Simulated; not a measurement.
# AlF2 on TiSi2 (001), part 3 of 3

This session takes TiSi2 and sets out to find where and how strongly AlF2 adsorbs.

DFT PBE+D3(BJ), scalar-relativistic, plane waves, PAW.

### 5 AlF2 at the bridge (Si-Ti) site

File input.yaml:

```yaml
crystal:
  lattice:
    - [4.7035829134, 0.0, 0.0]
    - [-2.3206826702, 4.0912252649, 0.0]
    - [0.0, 0.0, 24.060730558]
  atoms:
    - { symbol: Ti, position: [0.0, 0.0, 0.3532727312] }
    - { symbol: Si, position: [0.3365450033, 0.6634549967, 0.3532727312] }
    - { symbol: Si, position: [0.6634549967, 0.3365450033, 0.3532727312] }
    - { symbol: Ti, position: [0.0, 0.5, 0.4435236159] }
    - { symbol: Si, position: [0.6601472102, 0.8387745709, 0.4430598226] }
    - { symbol: Si, position: [0.3398527898, 0.1612254291, 0.4430598226] }
    - { symbol: Ti, position: [0.5, 0.5, 0.5332775262] }
    - { symbol: Si, position: [0.8337166817, 0.1574882968, 0.5328130025] }
    - { symbol: Si, position: [0.1662833183, 0.8425117032, 0.5328130025] }
    - { symbol: Al, position: [0.6668583409, 0.3287441484, 0.6355188107] }
    - { symbol: F, position: [0.6782906135, 0.6398626756, 0.6700148539] }
    - { symbol: F, position: [0.6554260682, 0.0176256212, 0.6700148539] }
basis:
  ecutwfc: 420
kpoints:
  mp_grid: { grid: [7, 7, 1] }
hamiltonian:
  xc: pbe
  dispersion: d3bj
scf:
  occupations: { method: gaussian, width: 0.1 }
output:
  forces: true
  eigenvalues: true
  write_density: true
  write_potential: true
  elf: true
  volumetric_format: npy
relax:
  adjacent_minimum: "off"
  f_tol: 0.03
  max_steps: 70
  constraints: [{ sites: [0, 1, 2] }]
efield:
  axis: 3
  dipole_correction: true
  ramp_width: 0.04
```

Launch:

```sh
dft run input.yaml --threads 2 --pin off --max-ram 5120MiB --backend cpu --events-out ev --progress --plain --runs-dir out
```

Log:

```text
[... 236 lines left out ...]
SCF 21 converged in 7 iterations: F = -13475.319553 eV  dr2 = 6.36e-9
relax step  21: F+E_penalty+E_count = -13475.31955335 eV  Δ(F+E_penalty+E_count) = -7.412e-4 eV  max|allowed force component| = 2.332e-2 eV/Å  Δτ_max = 0.0582 Å  (7 SCF iters, accepted)
WARN: The output density's exchange-correlation potential varies sharply where the density is thin. Do not read a vacuum level from v_tot or v_xc, or from such a field of the output density. On a cell that repeats whose density bears no net charge and no dipole along the vacuum's axis use v_es (v_loc + v_h of the components); under efield.dipole_correction with no amplitude use v_es + v_field, which holds any external_charges[].barrier, or the levels of the report's work_function block, which leave it out; under a non-zero efield.amplitude the vacuum is tilted and has no level; on a cell that repeats and bears such a dipole with no correction it is tilted too, and efield.dipole_correction with no amplitude gives each side of its ramp a level where efield: is served; in a cell that repeats whose density bears a net charge (total_charge, or a fill off its count) it is curved and has none; of a slab under crystal.periodic whose density bears no net charge use v_es, which has a level on each side, short of where the two are joined; of another it falls or rises all the way out and has none; of a slab beside external_charges read slab_vacuum_level instead, which it has where they leave it neutral. The grid or the basis barely resolves most such structure, and the values can differ between equally converged runs; as a rule a tighter scf.convergence.dr2_threshold does not remove it. Where the density itself ripples (under the LDA too) a higher basis.ecutwfc lessens it. The files hold the spikes' plane waves up to the density's cutoff. Files: v_tot_of_output_density and the like, and their columns of v_z.tsv (output.write_potential); v_xc_of_output_density and the like, and their columns of v_comp_z.tsv (output.write_potential_components). Measured: with its Gaussian average of σ = 0.25 Å subtracted twice, the exchange-correlation potential is over 0.1 eV at 358 of the grid points where the equally averaged density (valence and model cores) is under 1e-3 e/Å³, and 0.556 eV at the most among them, at an averaged density of 9.1e-4 e/Å³. The input density's (outcome.potential() and, of a run that writes arrays, v_tot and v_xc) is over 0.1 eV, so measured, at 372 points of its own thin density, 0.555 eV at the most. See output.write_potential in the manual, Limitations
SCF converged after 7 iterations
Free energy (F): -13475.319553 eV
Harris-Foulkes:  -13475.319553 eV  (|F-HF|=4.48e-8)
Internal energy: -13475.288845 eV  (E = F + TS)
E sigma→0 (E₀):  -13475.304199 eV
Entropy (-TS):   -0.030708 eV (-2.559 meV/atom)
Fermi energy:    0.705781 eV
Dipole field:    D = -0.104273 V/Å  (p = -0.266810 e·Å, saw-weighted, corrected)
Work function:   Φ+ = 6.2970 eV   Φ− = 3.7882 eV
Levels:          The Fermi level and band energies are counted from a zero that moves with the ramp; work functions are not
--- Per-component energies (eV) ---
  E_band       = -1210.846887
  E_kinetic    = 1508.319399
  E_local      = -49120.927952  (includes V_loc(G=0)·N_el)
  E_nonlocal   = 334.212047
  E_hartree    = 23811.962499
  E_xc         = -828.736187
  E_vxc        = -887.728301  (∫ρ·V_xc dr)
  E_paw        = -7087.831221  (= ΣΔE_a)
  E_vpaw       = -663.993259  (= ΣTr[D̂ρ^β])
  E_aug_tail   = 0.004489  (compensation charges beyond the density's cutoff)
  E_efield     = 0.013911  (sawtooth field / dipole correction)
  E_vefield    = -4.661704  (∫n·V_field dr)
  E_ewald      = 17911.477169
  E_disp       = -3.782999  (pairwise vdW)
  E_smearing   = -0.030708  (= −TS)
  E_closure    = 0.000000  (closes the sum)
  Σ components = -13475.319553   (vs F -13475.319553, Δ=0.00e0)
--- Forces (eV/Å), atoms counted from 1 ---
  atom   1  Ti    -0.01263933     0.05034145    -0.01268687
  atom   2  Si     0.10303887    -0.01874563    -0.01987979
  atom   3  Si    -0.10029081    -0.04208513     0.03096826
  atom   4  Ti     0.02139052    -0.00364758     0.00286880
  atom   5  Si    -0.00738147     0.00766966     0.00102018
  atom   6  Si    -0.00280970    -0.00208464     0.00177045
  atom   7  Ti     0.01118939     0.01198271    -0.01751341
  atom   8  Si    -0.01628961     0.00825489     0.00879335
  atom   9  Si    -0.02332004    -0.01541299     0.00276740
  atom  10  Al     0.00932112     0.00831176    -0.01338327
  atom  11  F      0.01560877    -0.00319982     0.00320981
  atom  12  F      0.00217801    -0.00139530     0.01204301
  max |Σ_I F_I| component: 2.21e-5 eV/Å
--- Band table (eV; the first three rows and the last of 25) ---
  k-point 0: bands = ["-56.2787", "-56.2129", "-55.6548", "-32.7798", "-32.6741", "-32.5230", "-32.4880", "-32.4779", "-32.3980", "-32.0163", "-32.0010", "-31.9521", "-24.6176", "-22.8414", "-11.6090", "-10.0059", "-7.8602", "-7.1194", "-6.1471", "-5.7119", "-5.2806", "-4.6961", "-4.5588", "-4.2376", "-3.9287", "-3.7769", "-3.7206", "-3.4876", "-3.4623", "-3.0375", "-2.8382", "-2.4051", "-1.8600", "-1.1598", "-0.8595", "-0.6233", "-0.5936", "-0.1534", "0.9025", "0.9783", "1.2967", "1.4732", "1.5147", "1.6896", "2.0703", "3.5981", "3.6295", "3.7760", "3.7974", "3.8654", "3.9674"]
[... 3 lines left out ...]
--- Relaxed structure (21 steps of the walk, 21 accepted, 0 SCFs on fresh bases) ---
  F+E_penalty+E_count = -13475.31955335 eV   max|allowed force component| = 2.332e-2 eV/Å
  atoms:
    - { symbol: Ti, position: [0.0, 0.0, 0.3532727312] }
    - { symbol: Si, position: [0.3365450033, 0.6634549967, 0.3532727312] }
    - { symbol: Si, position: [0.6634549967, 0.3365450033, 0.3532727312] }
    - { symbol: Ti, position: [0.0019676056123116292, 0.49621751186507956, 0.44249225959893135] }
    - { symbol: Si, position: [0.6545948177854503, 0.8337648511671443, 0.44335438781583764] }
    - { symbol: Si, position: [0.34247345462587586, 0.15633180050220744, 0.44389087581582576] }
    - { symbol: Ti, position: [0.49370283346351496, 0.49256276857696735, 0.536401394325223] }
    - { symbol: Si, position: [0.8504263930342069, 0.1568531856988849, 0.5301107768908974] }
    - { symbol: Si, position: [0.14038011092336655, 0.8110293852180034, 0.5327842195392036] }
    - { symbol: Al, position: [0.5054887546848957, 0.028430327583766127, 0.6144256275894933] }
    - { symbol: F, position: [0.4657870464263191, 0.38175427344900764, 0.6202859448792487] }
    - { symbol: F, position: [0.6041114468136671, -0.05512631128956893, 0.6756271039349632] }
```

Wall time 7 min (2 threads of Intel Xeon 6975P-C (Granite Rapids), shared host); peak memory 0.98 GiB.

Over 21 steps the energy fell by 2.205 eV, and no atom moved more than 1.65 Å.

From the log: work function 6.30 eV (top face), 3.79 eV (bottom face); dipole along +c -0.267 e·Å per cell.

Plane-averaged electrostatic potential energy of an electron across the slab, counted from the Fermi level:

(z (Å), V (eV)): (2.67, 3.79), (2.97, 3.79), (3.56, 3.79), (3.86, 3.79), (4.16, 3.79), (4.75, 3.78), (5.05, 3.78), (5.35, 3.77), (5.94, 3.69), (6.24, 3.59), (6.54, 3.38), (7.13, 2.01), (7.43, 0.11), (7.72, -3.88), (8.32, -15.63), (8.61, -16.14), (8.91, -11.77), (9.51, -1.55), (9.80, -2.67), (10.10, -8.25), (10.69, -16.51), (10.99, -13.51), (11.29, -7.05), (11.88, -1.95), (12.18, -6.59), (12.48, -13.17), (12.77, -16.44), (13.37, -9.01), (13.66, -3.40), (13.96, -1.10), (14.56, -2.90), (14.85, -3.72), (15.15, -2.84), (15.74, 1.92), (16.04, 1.72), (16.34, 2.18), (16.93, 5.65), (17.23, 6.11), (17.53, 6.24), (18.12, 6.29), (18.42, 6.30), (18.71, 6.30), (19.31, 6.30), (19.61, 6.30), (19.90, 6.30), (20.50, 6.30), (20.79, 6.30), (21.09, 6.30), (21.68, 6.30), (21.98, 6.30)

Density in a lattice plane of the grid's cell (edges 4.70 and 24.06 Å, at 0.494 of the third edge), which holds Ti and Al and F.

Ten even steps from ' ' (0.00 e/Å³) to '@' (8.08 e/Å³):
```
            
            
            
            
            
            
            
    --..    
    ..@@    
            
            
            
            
            
            
            
            
            
            
            
```
Columns run along the first of these edges and rows up along the second, over one cell in 6 and 20 even steps from the bottom left corner. Atoms in the plane (fractional): Ti at (0.49, 0.54), Al at (0.03, 0.61), F at (0.38, 0.62).

ELF in the same plane.

Ten even steps from '0' (0.00) to '9' (0.76):
```
000000
000000
000000
000000
000000
810039
819809
029905
545434
142324
878798
187187
798889
477577
000000
000000
000000
000000
000000
000000
```
Columns run along the first of these edges and rows up along the second, over one cell in 6 and 20 even steps from the bottom left corner. Atoms in the plane (fractional): Ti at (0.49, 0.54), Al at (0.03, 0.61), F at (0.38, 0.62).

Both are smooth fields of the valence electrons: close to the nuclei they are not physical.

Maxima of ELF outside the ion cores: 0.93 beside Al, off the lines to its neighbours, 1.2 Å from Al; 0.92 on the Si–Al line, 1.2 Å from Si; 0.84 in the shell around F, 0.6 Å from F.

### 6 AlF2: energies by site

E_ads = E(slab + AlF2) − E(slab) − E(free AlF2), negative where bound. The free AlF2 was computed alone in a box, spin-polarised where it has unpaired electrons: -2154.870 eV. Places are fractions of a and b; there is one adsorbate per 19.2 Å². Heights count from the highest slab atom, and bonded means within 1.25 times the sum of covalent radii.

```csv
start,ends at,E_ads (eV),height (Å),shortest contact (Å),"Δφ, top (eV)",Δ dipole (e·Å),in one piece
"top (Ti) at (0.50, 0.50)","(0.50, 0.50), 1 bonded",-1.66,2.66,Al–Ti 2.74,+3.69,-0.381,yes
"hollow (nearest Si) at (0.50, 0.17)","(0.95, 0.50), 4 bonded",-3.13,2.00,F–Ti 2.08,+2.65,-0.285,yes
"bridge (Si-Ti) at (0.67, 0.33)","(0.51, 0.03), 4 bonded",-2.86,1.88,F–Ti 2.07,+2.56,-0.272,yes
```

### 7 Outcome

This closing draws on all 3 parts.

| quantity | value |
| --- | --- |
| AlF2: lowest end | E_ads -3.13 eV, from the hollow (nearest Si) start, 4 bonded, 2.00 Å high |

AlF2 binds with 3.13 eV at best, a strong chemical bond; the ends span 1.47 eV. On the way to the lowest end the anchoring atom slid 1.9 Å from where it was put. It raises the work function by 2.65 eV, as a dipole layer with its negative end outwards does. The slab runs have no spin polarisation, while the free adsorbate has its spin; a moment that survived on the surface would lower E_ads. Spin polarisation is off in the runs that give these values; a magnetic solution could lie lower.
